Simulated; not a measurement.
# GaO5: what a guessed cell relaxes into, part 2 of 3

Where does this trial cell of GaO5 go when cell and atoms are let free?

DFT PBE, scalar-relativistic, plane waves, PAW.

## 4. Coarse relaxation

The input, input.yaml:

```yaml
crystal:
  lattice:
    - [-2.86236184, 2.86236184, 1.91636294]
    - [2.86236184, -2.86236184, 1.91636294]
    - [2.86236184, 2.86236184, -1.91636294]
  atoms:
    - { symbol: Ga, position: [0.0, 0.0, 0.0] }
    - { symbol: O, position: [0.70561144, 0.89949277, 0.60510421], spin: 1.0 }
    - { symbol: O, position: [0.5, 0.5, 0.0], spin: 1.0 }
    - { symbol: O, position: [0.29438856, 0.10050723, 0.39489579], spin: 1.0 }
    - { symbol: O, position: [0.89949277, 0.29438856, 0.19388133], spin: 1.0 }
    - { symbol: O, position: [0.10050723, 0.70561144, 0.80611867], spin: 1.0 }
basis:
  ecutwfc: 420
kpoints:
  mp_grid: { grid: [6, 6, 6] }
hamiltonian:
  xc: pbe
scf:
  occupations: { method: gaussian, width: 0.1 }
  lower_state_search: "off"
output:
  forces: true
  stress: true
  eigenvalues: true
  populations: true
magnetization:
  spin_polarized: true
relax:
  adjacent_minimum: "off"
  f_tol: 0.04
  max_steps: 70
  cell: { stress_tol: 0.4 }
```

The run is started by

```
$ dft run input.yaml --threads 1 --pin off --max-ram 2560MiB --backend cpu --events-out ev --progress --plain --runs-dir out
```

Standard output:

```text
Warning: RAYON_NUM_THREADS=1 ignored (pool sized by the plan → 1); use --threads N
Engine: dft, x86_64-unknown-linux-gnu
Pseudopotentials: kind: paw
Pseudopotential: Ga, paw, valence charge 13, recommended cutoff 420 eV (normal), Ga.paw
Pseudopotential: O, paw, valence charge 6, recommended cutoff 420 eV (normal), O.paw
Functional definition: PBE
  parameter kappa = 0.804
  parameter beta = 0.06672455060314922
  exchange = pbe_x(kappa = kappa, mu = beta*pi^2/3)
  correlation = pbe_c(beta = beta)
Crystal: 6 atoms, lattice volume = 62.804 Å³
Basis set: ecut = 420 eV, 1263 PW (Γ), exchange–correlation on 60×60×60 points (8 copies of the dense FFT grid, shifted against one another)
Bands: 30, of which v1, the nominal top of the filled ones, is band 22 counted from 1 (21 counted from 0)
Symmetry: 8 space group operations
Space group: I4/m (ITA 87), of the structure as read, at distance tolerance 4.0e-5 Å
Magnetic group: BNS 87.75 (UNI 735), of the structure as read, at distance tolerance 4.0e-5 Å
k-points: 36 of 216
Non-local potential: Ga, projectors of the file, l = 0: 2, l = 1: 2, l = 2: 3, l = 3: 1
Non-local potential: O, projectors of the file, l = 0: 2, l = 1: 2, l = 2: 1
PAW form: soft (Blöchl's): semilocal exchange-correlation on the pseudo side does not see the compensation charge
PAW one-centre angular grid: Ga, 590 points (default); XC on 64 Gauss nodes
PAW one-centre angular grid: O, 110 points (default); XC on 64 Gauss nodes
Initial density: superposition of atomic densities (chi_scale 0.1, normalization cell, long waves kept (reshape's long-wave potential 0.05 eV rms))
Starting moments: Σ|m| = 5 μB on 5 of 6 sites
Initial wavefunctions: pseudopotential atomic-orbital guess
Functional: x = pbe(κ = 0.804, μ = 0.2195149727645171), c = pbe(β = 0.06672455060314922)
SCF iter   1: F=—  HF=-6602.203087 eV  |F-HF|=—  |Δ(HF+E_count)|=         —  Δρ=7.87e-2 (↑5.25e-2 ↓7.87e-2)  dr2=4.58e0  dr2_m=1.51e0  M=6.432 μB ∫|m|=6.468 μB  β_m=0.30  ethr=3.10e-3  ⟨swp⟩=5.7  Hψ=8674  notcnv=0  defer=7
preconditioner: auto → Kerker (q_TF=auto, 2.561 Å⁻¹)  [metal: Δε(μ)=0.024 eV  Ē_g=17.227 eV  σ=0.100 eV  W_gap=0.13  n_scr=16 (ndim 8)  ℏωp=30.7 eV  f_vac=0.000  D(μ)=6.87/eV (n_scr^D=90)]
spin=Collinear: Kerker preconditioning applied to the charge; magnetization (m = ρ↑ − ρ↓) channel mixes plain (no charge-response kernel on spin).
SCF iter   2: F=—  HF=-6602.034636 eV  |F-HF|=—  |Δ(HF+E_count)|=   1.68e-1  Δρ=5.04e-2 (↑4.94e-2 ↓5.04e-2)  dr2=1.01e0  dr2_m=1.10e0  M=6.999 μB ∫|m|=7.033 μB  β_m=1.00  ethr=3.10e-3  ⟨swp⟩=3.0  Hψ=4481  notcnv=0  defer=215
SCF iter   3: F=—  HF=-6602.081209 eV  |F-HF|=—  |Δ(HF+E_count)|=   4.66e-2  Δρ=2.05e-2 (↑1.79e-2 ↓2.05e-2)  dr2=6.05e-1  dr2_m=4.05e-2  M=7.000 μB ∫|m|=7.078 μB  β_m=0.30  ethr=2.35e-3  ⟨swp⟩=2.3  Hψ=3657  notcnv=0  defer=215
SCF iter   4: F=—  HF=-6602.010790 eV  |F-HF|=—  |Δ(HF+E_count)|=   7.04e-2  Δρ=1.26e-2 (↑7.71e-3 ↓1.26e-2)  dr2=1.06e-1  dr2_m=2.85e-2  M=7.000 μB ∫|m|=7.080 μB  β_m=0.30  ethr=1.41e-3  ⟨swp⟩=2.5  Hψ=3941  notcnv=0  defer=215
SCF iter   5: F=—  HF=-6602.090716 eV  |F-HF|=—  |Δ(HF+E_count)|=   7.99e-2  Δρ=5.30e-3 (↑5.30e-3 ↓5.08e-3)  dr2=3.58e-2  dr2_m=1.07e-2  M=7.000 μB ∫|m|=7.085 μB  β_m=0.30  ethr=2.46e-4  ⟨swp⟩=2.0  Hψ=3814  notcnv=0  defer=215
SCF iter   6: F=—  HF=-6602.137283 eV  |F-HF|=—  |Δ(HF+E_count)|=   4.66e-2  Δρ=6.30e-3 (↑4.36e-3 ↓6.30e-3)  dr2=2.53e-2  dr2_m=6.77e-3  M=7.000 μB ∫|m|=7.087 μB  β_m=1.00  ethr=8.32e-5  ⟨swp⟩=2.1  Hψ=3924  notcnv=0  defer=214
SCF iter   7: F=—  HF=-6602.144780 eV  |F-HF|=—  |Δ(HF+E_count)|=   7.50e-3  Δρ=2.49e-3 (↑1.46e-3 ↓2.49e-3)  dr2=2.00e-3  dr2_m=1.88e-3  M=7.000 μB ∫|m|=7.097 μB  β_m=0.30  ethr=5.88e-5  ⟨swp⟩=2.4  Hψ=3459  notcnv=0  defer=214
SCF iter   8: F=—  HF=-6602.158284 eV  |F-HF|=—  |Δ(HF+E_count)|=   1.35e-2  Δρ=1.43e-3 (↑1.22e-3 ↓1.43e-3)  dr2=4.91e-4  dr2_m=7.64e-4  M=7.000 μB ∫|m|=7.098 μB  β_m=0.30  ethr=4.65e-6  ⟨swp⟩=2.1  Hψ=3392  notcnv=0  defer=214
SCF iter   9: F=—  HF=-6602.166072 eV  |F-HF|=—  |Δ(HF+E_count)|=   7.79e-3  Δρ=1.08e-3 (↑1.06e-3 ↓1.08e-3)  dr2=1.77e-3  dr2_m=2.46e-4  M=7.000 μB ∫|m|=7.100 μB  β_m=1.00  ethr=1.14e-6  ⟨swp⟩=2.0  Hψ=3513  notcnv=0  defer=214
SCF iter  10: F=—  HF=-6602.168980 eV  |F-HF|=—  |Δ(HF+E_count)|=   2.91e-3  Δρ=8.60e-4 (↑4.96e-4 ↓8.60e-4)  dr2=1.67e-4  dr2_m=2.49e-4  M=7.000 μB ∫|m|=7.102 μB  β_m=0.30  ethr=1.14e-6  ⟨swp⟩=2.0  Hψ=3107  notcnv=0  defer=214
SCF iter  11: F=—  HF=-6602.170930 eV  |F-HF|=—  |Δ(HF+E_count)|=   1.95e-3  Δρ=5.66e-4 (↑3.97e-4 ↓5.66e-4)  dr2=6.26e-5  dr2_m=1.23e-4  M=7.000 μB ∫|m|=7.103 μB  β_m=0.30  ethr=3.88e-7  ⟨swp⟩=2.6  Hψ=3482  notcnv=0  defer=214
SCF iter  12: F=—  HF=-6602.171919 eV  |F-HF|=—  |Δ(HF+E_count)|=   9.89e-4  Δρ=3.22e-4 (↑3.22e-4 ↓3.14e-4)  dr2=3.57e-6  dr2_m=5.73e-5  M=7.000 μB ∫|m|=7.103 μB  β_m=0.30  ethr=1.46e-7  ⟨swp⟩=2.0  Hψ=3331  notcnv=0  defer=214
SCF iter  13: F=—  HF=-6602.172424 eV  |F-HF|=—  |Δ(HF+E_count)|=   5.05e-4  Δρ=3.36e-4 (↑2.43e-4 ↓3.36e-4)  dr2=1.75e-5  dr2_m=4.66e-5  M=7.000 μB ∫|m|=7.104 μB  β_m=0.30  ethr=8.31e-9  ⟨swp⟩=2.0  Hψ=3564  notcnv=0  defer=214
Mixer restart at iter 13: flushing history
spin-set hold released at iteration 13 (site moments contracting): the magnetisation degrees of freedom join the quasi-Newton model from the next iteration; the mixer history was flushed
SCF iter  14: F=—  HF=-6602.172679 eV  |F-HF|=—  |Δ(HF+E_count)|=   2.55e-4  Δρ=2.21e-4 (↑1.98e-4 ↓2.21e-4)  dr2=4.11e-6  dr2_m=2.46e-5  M=7.000 μB ∫|m|=7.104 μB  β_m=0.65  ethr=8.31e-9  ⟨swp⟩=2.0  Hψ=3533  notcnv=0  defer=214
SCF iter  15: F=—  HF=-6602.172951 eV  |F-HF|=—  |Δ(HF+E_count)|=   2.71e-4  Δρ=2.70e-4 (↑4.57e-5 ↓2.70e-4)  dr2=6.95e-5  dr2_m=9.40e-6  M=7.000 μB ∫|m|=7.105 μB  β_m=0.50  ethr=8.31e-9  ⟨swp⟩=2.5  Hψ=3754  notcnv=0  defer=214
SCF iter  16: F=—  HF=-6602.172905 eV  |F-HF|=—  |Δ(HF+E_count)|=   4.54e-5  Δρ=4.91e-5 (↑3.41e-5 ↓4.91e-5)  dr2=1.37e-6  dr2_m=6.81e-7  M=7.000 μB ∫|m|=7.105 μB  β_m=0.75  ethr=8.31e-9  ⟨swp⟩=2.0  Hψ=3499  notcnv=0  defer=214
SCF iter  17: F=—  HF=-6602.172906 eV  |F-HF|=—  |Δ(HF+E_count)|=   4.44e-7  Δρ=1.42e-5 (↑8.99e-6 ↓1.42e-5)  dr2=3.43e-7  dr2_m=3.69e-8  M=7.000 μB ∫|m|=7.105 μB  β_m=0.87  ethr=3.19e-9  ⟨swp⟩=2.5  Hψ=3556  notcnv=0  defer=214
SCF iter  18: F=-6602.172906 eV  HF=-6602.172906 eV  |F-HF|=9.44e-8  |Δ(HF+E_count)|=   3.61e-8  Δρ=1.04e-5 (↑3.67e-6 ↓1.04e-5)  dr2=5.55e-8  dr2_m=1.57e-8  M=7.000 μB ∫|m|=7.105 μB  ethr=2.33e-10  ⟨swp⟩=8.2  Hψ=10105  notcnv=0
SCF 1 converged in 18 iterations: F = -6602.172906 eV  dr2 = 5.55e-8
relax step   1: F+E_penalty+E_count = -6602.17290558 eV  Δ(F+E_penalty+E_count) = +0.000e0 eV  max|allowed force component| = 2.875e0 eV/Å  Δτ_max = 0.0000 Å  P = +24.441 GPa  Ω = 62.804 Å³  (18 SCF iters, dr2 threshold 1.00e-7 eV, accepted)
[... from here on, the SCF cycles and remarks between the steps are left out ...]
relax step   2: F+E_penalty+E_count = -6602.89161453 eV  Δ(F+E_penalty+E_count) = -7.187e-1 eV  max|allowed force component| = 1.477e0 eV/Å  Δτ_max = 0.0748 Å  P = +10.472 GPa  Ω = 66.831 Å³  energy of the carried Pulay correction = -2.536e-2 eV  (10 SCF iters, dr2 threshold 6.00e-7 eV, accepted)
relax step   3: F+E_penalty+E_count = -6603.31422087 eV  Δ(F+E_penalty+E_count) = -4.226e-1 eV  max|allowed force component| = 9.005e-2 eV/Å  Δτ_max = 0.1949 Å  P = +1.469 GPa  Ω = 67.658 Å³  energy of the carried Pulay correction = -3.038e-2 eV  (8 SCF iters, dr2 threshold 6.00e-7 eV, accepted)
relax step   4: F+E_penalty+E_count = -6603.30823843 eV  Δ(F+E_penalty+E_count) = +5.982e-3 eV  max|allowed force component| = 8.613e-2 eV/Å  Δτ_max = 0.0861 Å  P = -1.378 GPa  Ω = 70.608 Å³  energy of the carried Pulay correction = -4.776e-2 eV  (8 SCF iters, dr2 threshold 6.00e-7 eV, accepted)
relax step   5: F+E_penalty+E_count = -6603.32095638 eV  Δ(F+E_penalty+E_count) = -1.272e-2 eV  max|allowed force component| = 1.316e-2 eV/Å  Δτ_max = 0.0245 Å  P = +0.028 GPa  Ω = 69.660 Å³  energy of the carried Pulay correction = -4.226e-2 eV  (7 SCF iters, dr2 threshold 6.00e-7 eV, accepted)
relax step   6: F+E_penalty+E_count = -6603.39454252 eV  Δ(F+E_penalty+E_count) = -7.359e-2 eV  max|allowed force component| = 1.499e-2 eV/Å  Δτ_max = 0.0000 Å  P = +1.626 GPa  Ω = 69.660 Å³  stress off target by 1.77e0 GPa  SCF on the basis re-selected at this cell (its energy is not comparable with the rows above)  (8 SCF iters)
relax step   7: F+E_penalty+E_count = -6603.39277505 eV  Δ(F+E_penalty+E_count) = +1.767e-3 eV  max|allowed force component| = 3.088e-2 eV/Å  Δτ_max = 0.0250 Å  P = +0.131 GPa  Ω = 71.888 Å³  energy of the carried Pulay correction = -1.431e-2 eV  (7 SCF iters, dr2 threshold 6.00e-7 eV, accepted)
relax step   8: F+E_penalty+E_count = -6603.40787829 eV  Δ(F+E_penalty+E_count) = -1.510e-2 eV  max|allowed force component| = 3.121e-2 eV/Å  Δτ_max = 0.0000 Å  P = +0.251 GPa  Ω = 71.888 Å³  stress off target by 5.07e-1 GPa  SCF on the basis re-selected at this cell (its energy is not comparable with the rows above)  (8 SCF iters)
relax step   9: F+E_penalty+E_count = -6603.40602894 eV  Δ(F+E_penalty+E_count) = +1.849e-3 eV  max|allowed force component| = 1.412e-2 eV/Å  Δτ_max = 0.0284 Å  P = +0.264 GPa  Ω = 72.698 Å³  energy of the carried Pulay correction = -4.759e-3 eV  (6 SCF iters, dr2 threshold 6.00e-7 eV, accepted)
relax step  10: F+E_penalty+E_count = -6603.41129199 eV  Δ(F+E_penalty+E_count) = -5.263e-3 eV  max|allowed force component| = 1.422e-2 eV/Å  Δτ_max = 0.0000 Å  P = +0.288 GPa  Ω = 72.698 Å³  stress off target by 4.24e-1 GPa  SCF on the basis re-selected at this cell (its energy is not comparable with the rows above)  (6 SCF iters)
relax step  11: F+E_penalty+E_count = -6603.40668365 eV  Δ(F+E_penalty+E_count) = +4.608e-3 eV  max|allowed force component| = 3.815e-2 eV/Å  Δτ_max = 0.0093 Å  P = -0.320 GPa  Ω = 73.582 Å³  energy of the carried Pulay correction = -5.070e-3 eV  (7 SCF iters, dr2 threshold 4.50e-7 eV, accepted)
relax step  12: F+E_penalty+E_count = -6603.40859379 eV  Δ(F+E_penalty+E_count) = -1.910e-3 eV  max|allowed force component| = 1.107e-2 eV/Å  Δτ_max = 0.0040 Å  P = +0.104 GPa  Ω = 73.342 Å³  energy of the carried Pulay correction = -3.648e-3 eV  (5 SCF iters, dr2 threshold 5.35e-7 eV, accepted)
relax step  13: F+E_penalty+E_count = -6603.41242282 eV  Δ(F+E_penalty+E_count) = -3.829e-3 eV  max|allowed force component| = 1.129e-2 eV/Å  Δτ_max = 0.0000 Å  P = +0.122 GPa  Ω = 73.342 Å³  stress off target by 1.62e-1 GPa  SCF on the basis re-selected at this cell (its energy is not comparable with the rows above)  (6 SCF iters)
basis re-selected at this cell: Δ(F+E_penalty+E_count) = -3.829e-3 eV, ΔP = +0.018 GPa vs the last step (what re-selecting the basis moved, of the pressure what is left beyond the Pulay correction that the steps carried, after the strain that the cell walked since its last selection, with what the two solves' SCF thresholds leave and, on support functions, any second-order correction that the steps lacked; it is no measure of the basis error at this ecutwfc). This SCF's stress stands 1.62e-1 GPa from its target on what of the cell is left free (relax.cell.stress_tol is 4.00e-1 GPa) and its largest allowed force component is 1.13e-2 eV/Å (relax.f_tol is 4.00e-2 eV/Å): within both
SCF converged after 6 iterations
Magnetization: 7.0000 μB (25.0000 up, 18.0000 down)
Absolute magnetization: 7.1415 μB (∫|ρ↑−ρ↓|, with the PAW one-centre terms)
Spin contamination: 0.0308 ħ² per cell (⟨S²⟩ above its minimum at these occupations)
Per-site moments (μB) at R_I (Å): [(0.00435188469981737, 0.8098005260896511), (1.3021173794809031, 0.8098005260896513), (1.0528809607479437, 0.8171432823693543), (1.302117379480903, 0.8098005260896511), (1.3021173794809033, 0.8098005260896511), (1.3021173794809033, 0.8098005260896513)]
Free energy (F): -6603.412423 eV
Harris-Foulkes:  -6603.412423 eV  (|F-HF|=1.90e-8)
Internal energy: -6603.394593 eV  (E = F + TS)
E sigma→0 (E₀):  -6603.403508 eV
Entropy (-TS):   -0.017829 eV (-2.972 meV/atom)
Fermi energy:    2.426317 eV
--- Per-component energies (eV) ---
  E_band       = -242.049916
  E_kinetic    = 957.701433
  E_local      = -4033.768924  (includes V_loc(G=0)·N_el)
  E_nonlocal   = 679.380570
  E_hartree    = 1632.316843
  E_xc         = -423.868454
  E_vxc        = -509.986067  (∫ρ·V_xc dr)
  E_paw        = -2783.555124  (= ΣΔE_a)
  E_vpaw       = -600.020358  (= ΣTr[D̂ρ^β])
  E_aug_tail   = 0.011263  (compensation charges beyond the density's cutoff)
  E_ewald      = -2631.612200
  E_smearing   = -0.017829  (= −TS)
  E_closure    = 0.000000  (closes the sum)
  Σ components = -6603.412423   (vs F -6603.412423, Δ=0.00e0)
--- Forces (eV/Å), atoms counted from 1 ---
  atom   1  Ga    -0.00000000    -0.00000000     0.00000000
  atom   2  O     -0.00166635    -0.01129219     0.00000000
  atom   3  O     -0.00000000    -0.00000000    -0.00000000
  atom   4  O      0.00166635     0.01129219    -0.00000000
  atom   5  O      0.01129219    -0.00166635    -0.00000000
  atom   6  O     -0.01129219     0.00166635     0.00000000
  max |Σ_I F_I| component: 2.08e-17 eV/Å
--- Stress (GPa, compression-positive) ---
        0.161585       0.000002       0.000000
       -0.000002       0.161585       0.000000
        0.000000       0.000000       0.042548
  P = ⅓ Tr σ = 0.1219 GPa (1.219 kbar)
--- Band table (eV; the first three rows and the last of 72) ---
  k-point 0 ↑: bands = ["-16.8959", "-15.5598", "-15.2081", "-14.4569", "-14.4569", "-10.2903", "-10.2713", "-10.2713", "-10.0942", "-9.7596", "-2.4201", "-2.4201", "-1.9987", "-1.6618", "-1.0780", "-1.0780", "-0.6836", "0.0553", "0.2443", "0.2443", "1.1022", "1.3802", "1.4894", "1.4894", "2.0096", "7.8629", "13.4447", "15.6450", "15.8157", "15.8157"]
[... 3 lines left out ...]
--- Relaxed structure (9 steps of the walk, 9 accepted, 4 SCFs on fresh bases) ---
  F+E_penalty+E_count = -6603.41242282 eV   max|allowed force component| = 1.129e-2 eV/Å   (the final SCF, on the basis selected at the relaxed cell)
  cell:  # Å, volume = 73.3423 Å³
    - [-3.042355820724355, 3.042355820724355, 1.9809534118044956]
    - [3.042355820724355, -3.042355820724355, 1.9809534118044956]
    - [3.042355820724355, 3.042355820724355, -1.9809534118044956]
  atoms:
    - { symbol: Ga, position: [-4.0403079064171367e-19, -1.0984587120571587e-18, -1.5024895026988725e-18] }
    - { symbol: O, position: [0.7178884449766341, 0.8434507412166414, 0.5613391861932752] }
    - { symbol: O, position: [0.5000000000000001, 0.5000000000000001, -1.5024895026988711e-18] }
    - { symbol: O, position: [0.2821115550233661, 0.15654925878335876, 0.4386608138067248] }
    - { symbol: O, position: [0.8434507412166413, 0.2821115550233661, 0.1255622962400072] }
    - { symbol: O, position: [0.15654925878335876, 0.7178884449766338, 0.8744377037599926] }
--- Löwdin populations: 6 sites ---
  site symbol       q [e]    m [muB]
     0     Ga     12.0060    -0.1316
     1      O      6.1590     1.4873
     2      O      6.2289     1.1989
     3      O      6.1590     1.4873
     4      O      6.1590     1.4873
     5      O      6.1590     1.4873
  spilling = 0.003006 (of n_electrons = 43.000000)
```

It took 3.8 min on 1 thread of Intel Xeon at 2.50GHz (Skylake/Cascade Lake), shared host; peak memory 0.45 GiB.

The steps of the relaxation:

| step | E - E(step 1) (eV/cell) | largest force component (eV/Å) | pressure (GPa) | volume (Å³) |
| --- | --- | --- | --- | --- |
| 1 | 0.0000 | 2.8749 | 24.44 | 62.80 |
| 2 | -0.7187 | 1.4770 | 10.47 | 66.83 |
| 3 | -1.1413 | 0.0900 | 1.47 | 67.66 |
| 4 | -1.1353 | 0.0861 | -1.38 | 70.61 |
| 5 | -1.1480 | 0.0132 | 0.03 | 69.66 |
| 6 | -1.2216 | 0.0150 | 1.63 | 69.66 |
| 7 | -1.2199 | 0.0309 | 0.13 | 71.89 |
| 8 | -1.2350 | 0.0312 | 0.25 | 71.89 |
| 9 | -1.2331 | 0.0141 | 0.26 | 72.70 |
| 10 | -1.2384 | 0.0142 | 0.29 | 72.70 |
| 11 | -1.2338 | 0.0382 | -0.32 | 73.58 |
| 12 | -1.2357 | 0.0111 | 0.10 | 73.34 |
| 13 | -1.2395 | 0.0113 | 0.12 | 73.34 |

Step 1 is the start. Steps 6, 8, 10, 13 each repeat the geometry before them on a plane-wave basis chosen anew, so the energy can jump there without any move. The walk judges its steps with a correction for the finite basis (Pulay term) that this column leaves out, so accepted steps can climb here and lower ones be refused.

Lengths and angles in the start's conventional setting:

|  | before | after | change |
| --- | --- | --- | --- |
| a (Å) | 5.725 | 6.085 | +6.3 % |
| b (Å) | 5.725 | 6.085 | +6.3 % |
| c (Å) | 3.833 | 3.962 | +3.4 % |
| volume (Å³/atom) | 10.47 | 12.22 | +16.8 % |
| shortest distance (Å) | 1.781 | 1.963 | +10.2 % |
| space group (0.01 Å) | I4/m | I4/m | same |

The end holds layers, chains or molecules that no bond joins, and this functional has no dispersion term, so the space between them comes out too large.

Forces and stress were held to the start's 8 operations: a distortion of lower symmetry was not tested.

Per atom:

```
atom  moment in the atom's sphere (μB)  Löwdin electrons
 Ga1                              0.00             12.01
  O2                              1.30              6.16
  O3                              1.05              6.23
  O4                              1.30              6.16
  O5                              1.30              6.16
  O6                              1.30              6.16
```

[end of part 2 of 3]
